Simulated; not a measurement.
**Rb2CrAgF6: one candidate structure**

Where does Rb2CrAgF6 go from the start given, structure listed in a database for this formula (Fm-3m, No. 225)?

Method: DFT PBE, scalar-relativistic, plane waves, PAW.

### Step 1. The structure to begin with

It takes space group Fm-3m (No. 225, cubic). Conventional cell: a = 8.778 Å, b = 8.778 Å, c = 8.778 Å, α = 90.00°, β = 90.00°, γ = 90.00°. Rb (site symmetry -43m) has 12 F at 3.11 Å in its first shell of neighbours. Cr (site symmetry m-3m) is surrounded by 6 F at 1.94 Å. Ag (site symmetry m-3m) has 6 F at 2.45 Å in its first shell of neighbours. F (site symmetry 4mm) is surrounded by 1 Cr at 1.94 Å and 1 Ag at 2.45 Å.

Structure file:

```cif
data_structure
_symmetry_space_group_name_H-M 'Fm-3m'
_symmetry_Int_Tables_number 225
_cell_length_a 8.7782
_cell_length_b 8.7782
_cell_length_c 8.7782
_cell_angle_alpha 90.000
_cell_angle_beta 90.000
_cell_angle_gamma 90.000
_cell_volume 676.43
loop_
_atom_site_label
_atom_site_type_symbol
_atom_site_symmetry_multiplicity
_atom_site_Wyckoff_symbol
_atom_site_fract_x
_atom_site_fract_y
_atom_site_fract_z
_atom_site_occupancy
Rb1 Rb 8 c 0.25000 0.75000 0.75000 1
Cr1 Cr 4 a 0.00000 0.00000 0.00000 1
Ag1 Ag 4 b 0.50000 0.00000 0.00000 1
F1 F 24 e 0.50000 0.00000 0.72145 1
```

### Step 2. A first look at the start

input.yaml reads:

```yaml
crystal:
  lattice:
    - [0.0, 4.3891243606, 4.3891243606]
    - [4.3891243606, 0.0, 4.3891243606]
    - [4.3891243606, 4.3891243606, 0.0]
  atoms:
    - { symbol: Rb, position: [0.25, 0.25, 0.25] }
    - { symbol: Rb, position: [0.75, 0.75, 0.75] }
    - { symbol: Cr, position: [0.0, 0.0, 0.0], spin: 3.0 }
    - { symbol: Ag, position: [0.5, 0.5, 0.5] }
    - { symbol: F, position: [0.221454, 0.221454, 0.778546] }
    - { symbol: F, position: [0.221454, 0.778546, 0.778546] }
    - { symbol: F, position: [0.778546, 0.778546, 0.221454] }
    - { symbol: F, position: [0.221454, 0.778546, 0.221454] }
    - { symbol: F, position: [0.778546, 0.221454, 0.778546] }
    - { symbol: F, position: [0.778546, 0.221454, 0.221454] }
basis:
  ecutwfc: 420
kpoints:
  mp_grid: { grid: [4, 4, 4] }
hamiltonian:
  xc: pbe
scf:
  occupations: { method: gaussian, width: 0.1 }
  lower_state_search: "off"
output:
  forces: true
  stress: true
  eigenvalues: true
  populations: true
magnetization:
  spin_polarized: true
```

Started as:

```console
$ dft run input.yaml --threads 1 --pin off --max-ram 2560MiB --backend cpu --events-out ev --progress --plain --runs-dir out
```

Output, shortened:

```text
[...]
SCF converged after 14 iterations
Magnetization: 3.0000 μB (48.0000 up, 45.0000 down)
Absolute magnetization: 3.1824 μB (∫|ρ↑−ρ↓|, with the PAW one-centre terms)
Spin contamination: 0.0160 ħ² per cell (⟨S²⟩ above its minimum at these occupations)
[...]
Free energy (F): -22361.019160 eV
[...]
E sigma→0 (E₀):  -22361.019160 eV
Fermi energy:    6.482769 eV
[...]
--- Forces (eV/Å), atoms counted from 1 ---
  atom   1  Rb    -0.00000000     0.00000000     0.00000000
  atom   2  Rb    -0.00000000     0.00000000     0.00000000
  atom   3  Cr    -0.00000000     0.00000000    -0.00000000
  atom   4  Ag     0.00000000    -0.00000000    -0.00000000
  atom   5  F      0.00000000     0.00000000    -0.08816226
  atom   6  F      0.08816226     0.00000000    -0.00000000
  atom   7  F     -0.00000000     0.00000000     0.08816226
  atom   8  F      0.00000000    -0.08816226    -0.00000000
[...]
--- Stress (GPa, compression-positive) ---
       -0.277126      -0.000000      -0.000000
       -0.000000      -0.277126       0.000000
       -0.000000       0.000000      -0.277126
  P = ⅓ Tr σ = -0.2771 GPa (-2.771 kbar)
--- Band table (eV; the first three rows and the last of 16) ---
[...]
--- Löwdin populations: 10 sites ---
  site symbol       q [e]    m [muB]
     0     Rb      8.1540     0.0097
     1     Rb      8.1540     0.0097
     2     Cr     12.5139     2.7573
     3     Ag     18.2346    -0.0128
     4      F      7.5997     0.0256
     5      F      7.5997     0.0256
     6      F      7.5997     0.0256
     7      F      7.5997     0.0256
     8      F      7.5997     0.0256
     9      F      7.5997     0.0256
  spilling = 0.003711 (of n_electrons = 93.000000)
```

Run time: 9.8 s. Hardware: 1 thread of Intel Xeon Platinum 8488C (Sapphire Rapids), shared host; peak memory 0.6 GiB.

By site:

```
atom  moment in the atom's sphere (μB)  Löwdin electrons
 Rb1                              0.00              8.15
 Rb2                              0.00              8.15
 Cr3                              2.40             12.51
 Ag4                             -0.01             18.23
  F5                              0.02              7.60
  F6                              0.02              7.60
  F7                              0.02              7.60
  F8                              0.02              7.60
  F9                              0.02              7.60
 F10                              0.02              7.60
```

The Löwdin counts miss 0.35 of the 93 electrons, which the atomic orbitals do not span, so they are no charges.

The probe gives pressure -0.3 GPa, largest force 0.09 eV/Å, gap on this mesh 1.68 eV. By this gap the next run takes a mesh of 6×6×6 and a smearing of 0.02 eV.

### Step 3. The relaxation

input.yaml: that of step 2 with these lines changed.

```diff
@@ -8,3 +8,3 @@
     - { symbol: Rb, position: [0.75, 0.75, 0.75] }
-    - { symbol: Cr, position: [0.0, 0.0, 0.0], spin: 3.0 }
+    - { symbol: Cr, position: [0.0, 0.0, 0.0], spin: 2.64 }
     - { symbol: Ag, position: [0.5, 0.5, 0.5] }
@@ -19,3 +19,3 @@
 kpoints:
-  mp_grid: { grid: [4, 4, 4] }
+  mp_grid: { grid: [6, 6, 6] }
 hamiltonian:
@@ -23,4 +23,3 @@
 scf:
-  occupations: { method: gaussian, width: 0.1 }
-  lower_state_search: "off"
+  occupations: { method: gaussian, width: 0.02 }
 output:
@@ -32 +31,6 @@
   spin_polarized: true
+relax:
+  adjacent_minimum: "off"
+  f_tol: 0.01
+  max_steps: 80
+  cell: { stress_tol: 0.05 }
```

Started as:

```console
$ dft run input.yaml --threads 1 --pin off --max-ram 2560MiB --backend cpu --events-out ev --progress --plain --runs-dir out
```

Output:

```text
Warning: RAYON_NUM_THREADS=1 ignored (pool sized by the plan → 1); use --threads N
Engine: dft, x86_64-unknown-linux-gnu
Pseudopotentials: kind: paw
Pseudopotential: Rb, paw, valence charge 9, recommended cutoff 420 eV (normal), Rb.paw
Pseudopotential: Cr, paw, valence charge 14, recommended cutoff 420 eV (normal), Cr.paw
Pseudopotential: Ag, paw, valence charge 19, recommended cutoff 420 eV (normal), Ag.paw
Pseudopotential: F, paw, valence charge 7, recommended cutoff 420 eV (normal), F.paw
Functional definition: PBE
  parameter kappa = 0.804
  parameter beta = 0.06672455060314922
  exchange = pbe_x(kappa = kappa, mu = beta*pi^2/3)
  correlation = pbe_c(beta = beta)
Crystal: 10 atoms, lattice volume = 169.108 Å³
Basis set: ecut = 420 eV, 3287 PW (Γ), exchange–correlation on 90×90×90 points (8 copies of the dense FFT grid, shifted against one another)
Bands: 58, of which v1, the nominal top of the filled ones, is band 47 counted from 1 (46 counted from 0)
Symmetry: 48 space group operations
Space group: Fm-3m (ITA 225), of the structure as read, at distance tolerance 5.5e-5 Å
Magnetic group: BNS 225.116 (UNI 1618), of the structure as read, at distance tolerance 5.5e-5 Å
k-points: 16 of 216
Non-local potential: Rb, projectors of the file, l = 0: 3, l = 1: 2, l = 2: 2
Non-local potential: Cr, projectors of the file, l = 0: 3, l = 1: 2, l = 2: 3, l = 3: 1
Non-local potential: Ag, projectors of the file, l = 0: 3, l = 1: 2, l = 2: 2, l = 3: 1
Non-local potential: F, projectors of the file, l = 0: 2, l = 1: 2, l = 2: 1
PAW form: soft (Blöchl's): semilocal exchange-correlation on the pseudo side does not see the compensation charge
PAW one-centre angular grid: Rb, 110 points (default); XC on 64 Gauss nodes
PAW one-centre angular grid: Cr, 590 points (default); XC on 64 Gauss nodes
PAW one-centre angular grid: Ag, 590 points (default); XC on 64 Gauss nodes
PAW one-centre angular grid: F, 110 points (default); XC on 64 Gauss nodes
Initial density: superposition of atomic densities (chi_scale 0.1, normalization cell, long waves kept (reshape's long-wave potential 0.02 eV rms))
Starting moments: Σ|m| = 2.64 μB on 1 of 10 sites
Initial wavefunctions: pseudopotential atomic-orbital guess
Functional: x = pbe(κ = 0.804, μ = 0.2195149727645171), c = pbe(β = 0.06672455060314922)
SCF iter   1: F=—  HF=-22373.530486 eV  |F-HF|=—  |Δ(HF+E_count)|=         —  Δρ=9.36e-2 (↑9.36e-2 ↓8.55e-2)  dr2=4.52e1  dr2_m=7.65e-1  M=3.000 μB ∫|m|=3.126 μB  β_m=0.30  ethr=3.10e-3  ⟨swp⟩=7.0  Hψ=7307  notcnv=0  defer=13
Mixer restart at iter 1: flushing history
preconditioner: auto → Resta (q_TF=auto, 2.470 Å⁻¹)  ε∞=4.8  [insulator: Δε(μ)=0.305 eV  Ē_g=12.591 eV  σ=0.020 eV  W_gap=0.83  n_scr=50 (ndim 8)  ℏωp=24.4 eV  f_vac=0.025  D(μ)=1.57/eV (n_scr^D=8)  ε∞_Penn≈4.8]
spin=Collinear: Resta preconditioning applied to the charge; magnetization (m = ρ↑ − ρ↓) channel mixes plain (no charge-response kernel on spin).
SCF iter   2: F=—  HF=-22363.116622 eV  |F-HF|=—  |Δ(HF+E_count)|=    1.04e1  Δρ=3.33e-2 (↑3.33e-2 ↓2.93e-2)  dr2=7.24e0  dr2_m=3.70e-1  M=3.000 μB ∫|m|=3.104 μB  β_m=0.37  ethr=3.10e-3  ⟨swp⟩=3.3  Hψ=4011  notcnv=0  defer=190
SCF iter   3: F=—  HF=-22361.402294 eV  |F-HF|=—  |Δ(HF+E_count)|=    1.71e0  Δρ=1.59e-2 (↑1.59e-2 ↓1.39e-2)  dr2=1.58e0  dr2_m=1.33e-1  M=3.000 μB ∫|m|=3.120 μB  β_m=0.57  ethr=3.10e-3  ⟨swp⟩=3.0  Hψ=3688  notcnv=0  defer=190
SCF iter   4: F=—  HF=-22361.042313 eV  |F-HF|=—  |Δ(HF+E_count)|=   3.60e-1  Δρ=5.02e-3 (↑4.26e-3 ↓5.02e-3)  dr2=1.87e-1  dr2_m=3.87e-3  M=3.000 μB ∫|m|=3.149 μB  β_m=0.64  ethr=1.70e-3  ⟨swp⟩=3.2  Hψ=3534  notcnv=0  defer=164
SCF iter   5: F=—  HF=-22361.011060 eV  |F-HF|=—  |Δ(HF+E_count)|=         —  Δρ=2.03e-3 (↑2.03e-3 ↓1.75e-3)  dr2=2.03e-2  dr2_m=2.47e-4  M=3.000 μB ∫|m|=3.170 μB  β_m=0.64  ethr=2.01e-4  ⟨swp⟩=3.0  Hψ=3499  notcnv=0  defer=164
Mixer restart at iter 5: flushing history
SCF iter   6: F=—  HF=-22361.016358 eV  |F-HF|=—  |Δ(HF+E_count)|=   5.30e-3  Δρ=9.21e-4 (↑9.21e-4 ↓8.90e-4)  dr2=5.95e-3  dr2_m=2.69e-5  M=3.000 μB ∫|m|=3.170 μB  β_m=0.82  ethr=2.18e-5  ⟨swp⟩=2.0  Hψ=3390  notcnv=0  defer=164
SCF iter   7: F=—  HF=-22361.018955 eV  |F-HF|=—  |Δ(HF+E_count)|=   2.60e-3  Δρ=5.99e-4 (↑5.99e-4 ↓3.70e-4)  dr2=1.64e-3  dr2_m=2.91e-5  M=3.000 μB ∫|m|=3.174 μB  β_m=0.75  ethr=6.40e-6  ⟨swp⟩=2.1  Hψ=3044  notcnv=0  defer=164
SCF iter   8: F=—  HF=-22361.018812 eV  |F-HF|=—  |Δ(HF+E_count)|=   1.42e-4  Δρ=2.07e-4 (↑2.07e-4 ↓1.34e-4)  dr2=1.30e-4  dr2_m=4.82e-6  M=3.000 μB ∫|m|=3.172 μB  β_m=0.78  ethr=1.77e-6  ⟨swp⟩=2.0  Hψ=3514  notcnv=0  defer=164
SCF iter   9: F=—  HF=-22361.018853 eV  |F-HF|=—  |Δ(HF+E_count)|=   4.09e-5  Δρ=8.22e-5 (↑8.22e-5 ↓7.45e-5)  dr2=2.91e-5  dr2_m=2.68e-7  M=3.000 μB ∫|m|=3.172 μB  β_m=0.74  ethr=1.39e-7  ⟨swp⟩=2.0  Hψ=3306  notcnv=0  defer=164
SCF iter  10: F=—  HF=-22361.019390 eV  |F-HF|=—  |Δ(HF+E_count)|=   5.36e-4  Δρ=3.77e-5 (↑3.77e-5 ↓3.00e-5)  dr2=8.02e-6  dr2_m=5.33e-8  M=3.000 μB ∫|m|=3.172 μB  β_m=0.87  ethr=3.13e-8  ⟨swp⟩=2.0  Hψ=2874  notcnv=0  defer=164
SCF iter  11: F=—  HF=-22361.019391 eV  |F-HF|=—  |Δ(HF+E_count)|=   7.43e-7  Δρ=8.71e-6 (↑8.71e-6 ↓5.90e-6)  dr2=3.08e-7  dr2_m=6.22e-9  M=3.000 μB ∫|m|=3.172 μB  β_m=0.93  ethr=8.63e-9  ⟨swp⟩=2.0  Hψ=2951  notcnv=0  defer=164
SCF iter  12: F=—  HF=-22361.019391 eV  |F-HF|=—  |Δ(HF+E_count)|=   5.97e-8  Δρ=3.71e-6 (↑3.59e-6 ↓3.71e-6)  dr2=8.63e-8  dr2_m=1.01e-10  M=3.000 μB ∫|m|=3.172 μB  β_m=0.84  ethr=3.31e-10  ⟨swp⟩=2.0  Hψ=3344  notcnv=0  defer=164
SCF iter  13: F=-22361.019391 eV  HF=-22361.019391 eV  |F-HF|=3.79e-9  |Δ(HF+E_count)|=   1.35e-8  Δρ=7.16e-7 (↑7.02e-7 ↓7.16e-7)  dr2=5.83e-9  dr2_m=1.80e-11  M=3.000 μB ∫|m|=3.172 μB  ethr=9.28e-11  ⟨swp⟩=11.3  Hψ=8400  notcnv=0
SCF 1 converged in 13 iterations: F = -22361.019391 eV  dr2 = 5.83e-9
relax step   1: F+E_penalty+E_count = -22361.01939062 eV  Δ(F+E_penalty+E_count) = +0.000e0 eV  max|allowed force component| = 8.813e-2 eV/Å  Δτ_max = 0.0000 Å  P = -0.277 GPa  Ω = 169.108 Å³  (13 SCF iters, dr2 threshold 1.00e-7 eV, accepted)
[... 15 lines left out ...]
relax step   2: F+E_penalty+E_count = -22361.02079416 eV  Δ(F+E_penalty+E_count) = -1.404e-3 eV  max|allowed force component| = 3.750e-2 eV/Å  Δτ_max = 0.0027 Å  P = -0.137 GPa  Ω = 169.016 Å³  energy of the carried Pulay correction = +2.529e-4 eV  (7 SCF iters, dr2 threshold 4.85e-7 eV, accepted)
[... 13 lines left out ...]
relax step   3: F+E_penalty+E_count = -22361.02161238 eV  Δ(F+E_penalty+E_count) = -8.182e-4 eV  max|allowed force component| = 4.371e-4 eV/Å  Δτ_max = 0.0017 Å  P = +0.006 GPa  Ω = 168.817 Å³  energy of the carried Pulay correction = +7.991e-4 eV  (8 SCF iters, dr2 threshold 8.79e-8 eV, accepted)
[... 13 lines left out ...]
relax step   4: F+E_penalty+E_count = -22361.02093997 eV  Δ(F+E_penalty+E_count) = +6.724e-4 eV  max|allowed force component| = 4.441e-4 eV/Å  Δτ_max = 0.0000 Å  P = -0.003 GPa  Ω = 168.817 Å³  stress off target by 3.45e-3 GPa  SCF on the basis re-selected at this cell (its energy is not comparable with the rows above)  (7 SCF iters)
basis re-selected at this cell: Δ(F+E_penalty+E_count) = +6.724e-4 eV, ΔP = -0.010 GPa vs the last step (what re-selecting the basis moved, of the pressure what is left beyond the Pulay correction that the steps carried, after the strain that the cell walked since its last selection, with what the two solves' SCF thresholds leave and, on support functions, any second-order correction that the steps lacked; it is no measure of the basis error at this ecutwfc). This SCF's stress stands 3.45e-3 GPa from its target on what of the cell is left free (relax.cell.stress_tol is 5.00e-2 GPa) and its largest allowed force component is 4.44e-4 eV/Å (relax.f_tol is 1.00e-2 eV/Å): within both
SCF converged after 7 iterations
Magnetization: 3.0000 μB (48.0000 up, 45.0000 down)
Absolute magnetization: 3.1783 μB (∫|ρ↑−ρ↓|, with the PAW one-centre terms)
Spin contamination: 0.0155 ħ² per cell (⟨S²⟩ above its minimum at these occupations)
Per-site moments (μB) at R_I (Å): [(0.00047621822296976026, 1.2838053476842883), (0.00047621822296987275, 1.2838053476842883), (2.388369992138965, 0.7995979498196576), (-0.010615155100362601, 1.009878072797332), (0.016647900339976544, 0.7995979498196578), (0.01664790033997638, 0.799597949819658), (0.01664790033997655, 0.7995979498196576), (0.016647900339976627, 0.7995979498196576), (0.016647900339976606, 0.799597949819658), (0.016647900339976547, 0.7995979498196576)]
Free energy (F): -22361.020940 eV
Harris-Foulkes:  -22361.020940 eV  (|F-HF|=2.91e-11)
Internal energy: -22361.020940 eV  (E = F + TS)
E sigma→0 (E₀):  -22361.020940 eV
Fermi energy:    6.539454 eV
--- Per-component energies (eV) ---
  E_band       = -1029.200485
  E_kinetic    = 2490.913895
  E_local      = -10555.247235  (includes V_loc(G=0)·N_el)
  E_nonlocal   = 952.599576
  E_hartree    = 4252.560751
  E_xc         = -1062.008362
  E_vxc        = -1296.697778  (∫ρ·V_xc dr)
  E_paw        = -11540.294001  (= ΣΔE_a)
  E_vpaw       = -1125.903679  (= ΣTr[D̂ρ^β])
  E_aug_tail   = 0.013094  (compensation charges beyond the density's cutoff)
  E_ewald      = -6899.558659
  E_smearing   = -0.000000  (= −TS)
  E_closure    = 0.000000  (closes the sum)
  Σ components = -22361.020940   (vs F -22361.020940, Δ=0.00e0)
--- Forces (eV/Å), atoms counted from 1 ---
  atom   1  Rb    -0.00000000     0.00000000    -0.00000000
  atom   2  Rb     0.00000000     0.00000000     0.00000000
  atom   3  Cr    -0.00000000     0.00000000    -0.00000000
  atom   4  Ag     0.00000000     0.00000000    -0.00000000
  atom   5  F     -0.00000000     0.00000000     0.00044407
  atom   6  F     -0.00044407     0.00000000    -0.00000000
  atom   7  F      0.00000000    -0.00000000    -0.00044407
  atom   8  F     -0.00000000     0.00044407     0.00000000
  atom   9  F     -0.00000000    -0.00044407     0.00000000
  atom  10  F      0.00044407    -0.00000000     0.00000000
  max |Σ_I F_I| component: 5.04e-18 eV/Å
--- Stress (GPa, compression-positive) ---
       -0.003449      -0.000000      -0.000000
       -0.000000      -0.003449      -0.000000
       -0.000000      -0.000000      -0.003449
  P = ⅓ Tr σ = -0.0034 GPa (-0.034 kbar)
--- Band table (eV; the first three rows and the last of 32) ---
  k-point 0 ↑: bands = ["-83.8838", "-66.9537", "-47.4411", "-47.4411", "-47.4411", "-38.3034", "-38.3034", "-38.3034", "-19.9365", "-19.8860", "-17.1885", "-16.8079", "-16.8079", "-16.7862", "-16.7862", "-16.7862", "-4.2109", "-4.2109", "-4.2109", "-4.0072", "-4.0072", "-4.0072", "-0.5217", "0.0564", "0.0564", "0.7960", "0.7960", "0.7960", "0.8124", "0.8124", "0.8124", "2.0744", "2.0744", "2.0744", "2.2316", "2.2316", "2.2316", "2.5789", "2.5789", "2.5789", "3.5938", "3.5938", "3.5938", "4.1467", "4.1467", "5.6935", "5.6935", "5.6935", "8.0092", "8.5301", "8.5301", "11.9733", "11.9733", "11.9733", "12.2156", "12.2156", "13.0120", "14.9259"]
[... 3 lines left out ...]
--- Relaxed structure (3 steps of the walk, 3 accepted, 1 SCFs on fresh bases) ---
  F+E_penalty+E_count = -22361.02093997 eV   max|allowed force component| = 4.441e-4 eV/Å   (the final SCF, on the basis selected at the relaxed cell)
  cell:  # Å, volume = 168.8172 Å³
    - [-4.378835340769648e-34, 4.386608539677551, 4.386608539677551]
    - [4.386608539677551, -2.73876246768138e-34, 4.386608539677551]
    - [4.386608539677551, 4.386608539677551, -1.3853042714434888e-34]
  atoms:
    - { symbol: Rb, position: [0.24999999999999997, 0.24999999999999997, 0.24999999999999997] }
    - { symbol: Rb, position: [0.75, 0.75, 0.75] }
    - { symbol: Cr, position: [4.693382913034746e-20, -2.2231813798585652e-20, -1.23510076658809e-20] }
    - { symbol: Ag, position: [0.49999999999999994, 0.49999999999999994, 0.49999999999999994] }
    - { symbol: F, position: [0.2209473736665556, 0.2209473736665556, 0.7790526263334443] }
    - { symbol: F, position: [0.22094737366655548, 0.7790526263334444, 0.7790526263334443] }
    - { symbol: F, position: [0.7790526263334444, 0.7790526263334444, 0.22094737366655548] }
    - { symbol: F, position: [0.2209473736665556, 0.7790526263334443, 0.22094737366655554] }
    - { symbol: F, position: [0.7790526263334444, 0.22094737366655548, 0.7790526263334443] }
    - { symbol: F, position: [0.7790526263334443, 0.2209473736665556, 0.22094737366655554] }
--- Löwdin populations: 10 sites ---
  site symbol       q [e]    m [muB]
     0     Rb      8.1543     0.0097
     1     Rb      8.1543     0.0097
     2     Cr     12.5154     2.7520
     3     Ag     18.2357    -0.0122
     4      F      7.5992     0.0263
     5      F      7.5992     0.0263
     6      F      7.5992     0.0263
     7      F      7.5992     0.0263
     8      F      7.5992     0.0263
     9      F      7.5992     0.0263
  spilling = 0.003711 (of n_electrons = 93.000000)
```

It took 56 s on 1 thread of Intel Xeon Platinum 8488C (Sapphire Rapids), shared host; peak memory 0.72 GiB.

Relaxation path:

```
step  energy from step 1 (eV/cell)  largest force component (eV/Å)  pressure (GPa)  volume (Å³)
   1                        0.0000                          0.0881           -0.28       169.11
   2                       -0.0014                          0.0375           -0.14       169.02
   3                       -0.0022                          0.0004            0.01       168.82
   4                       -0.0015                          0.0004            0.00       168.82
```

Step 1 is the start. Step 4 repeats the geometry before it on a plane-wave basis chosen anew for that cell, so its energy need not be comparable with the rows above.

Lengths and angles in the start's conventional setting:

|  | before | after | change |
| --- | --- | --- | --- |
| a (Å) | 8.778 | 8.773 | -0.1 % |
| b (Å) | 8.778 | 8.773 | -0.1 % |
| c (Å) | 8.778 | 8.773 | -0.1 % |
| volume (Å³/atom) | 16.91 | 16.88 | -0.2 % |
| shortest distance (Å) | 1.944 | 1.938 | -0.3 % |
| space group (0.01 Å) | Fm-3m | Fm-3m | same |

Forces and stress were held to the start's 48 operations: a distortion of lower symmetry was not tested.

Site by site:

```
atom  moment in the atom's sphere (μB)  Löwdin electrons
 Rb1                              0.00              8.15
 Rb2                              0.00              8.15
 Cr3                              2.39             12.52
 Ag4                             -0.01             18.24
  F5                              0.02              7.60
  F6                              0.02              7.60
  F7                              0.02              7.60
  F8                              0.02              7.60
  F9                              0.02              7.60
 F10                              0.02              7.60
```

The Löwdin counts miss 0.35 of the 93 electrons, which the atomic orbitals do not span, so they are no charges.

(Part 1 of 2 ends here.)
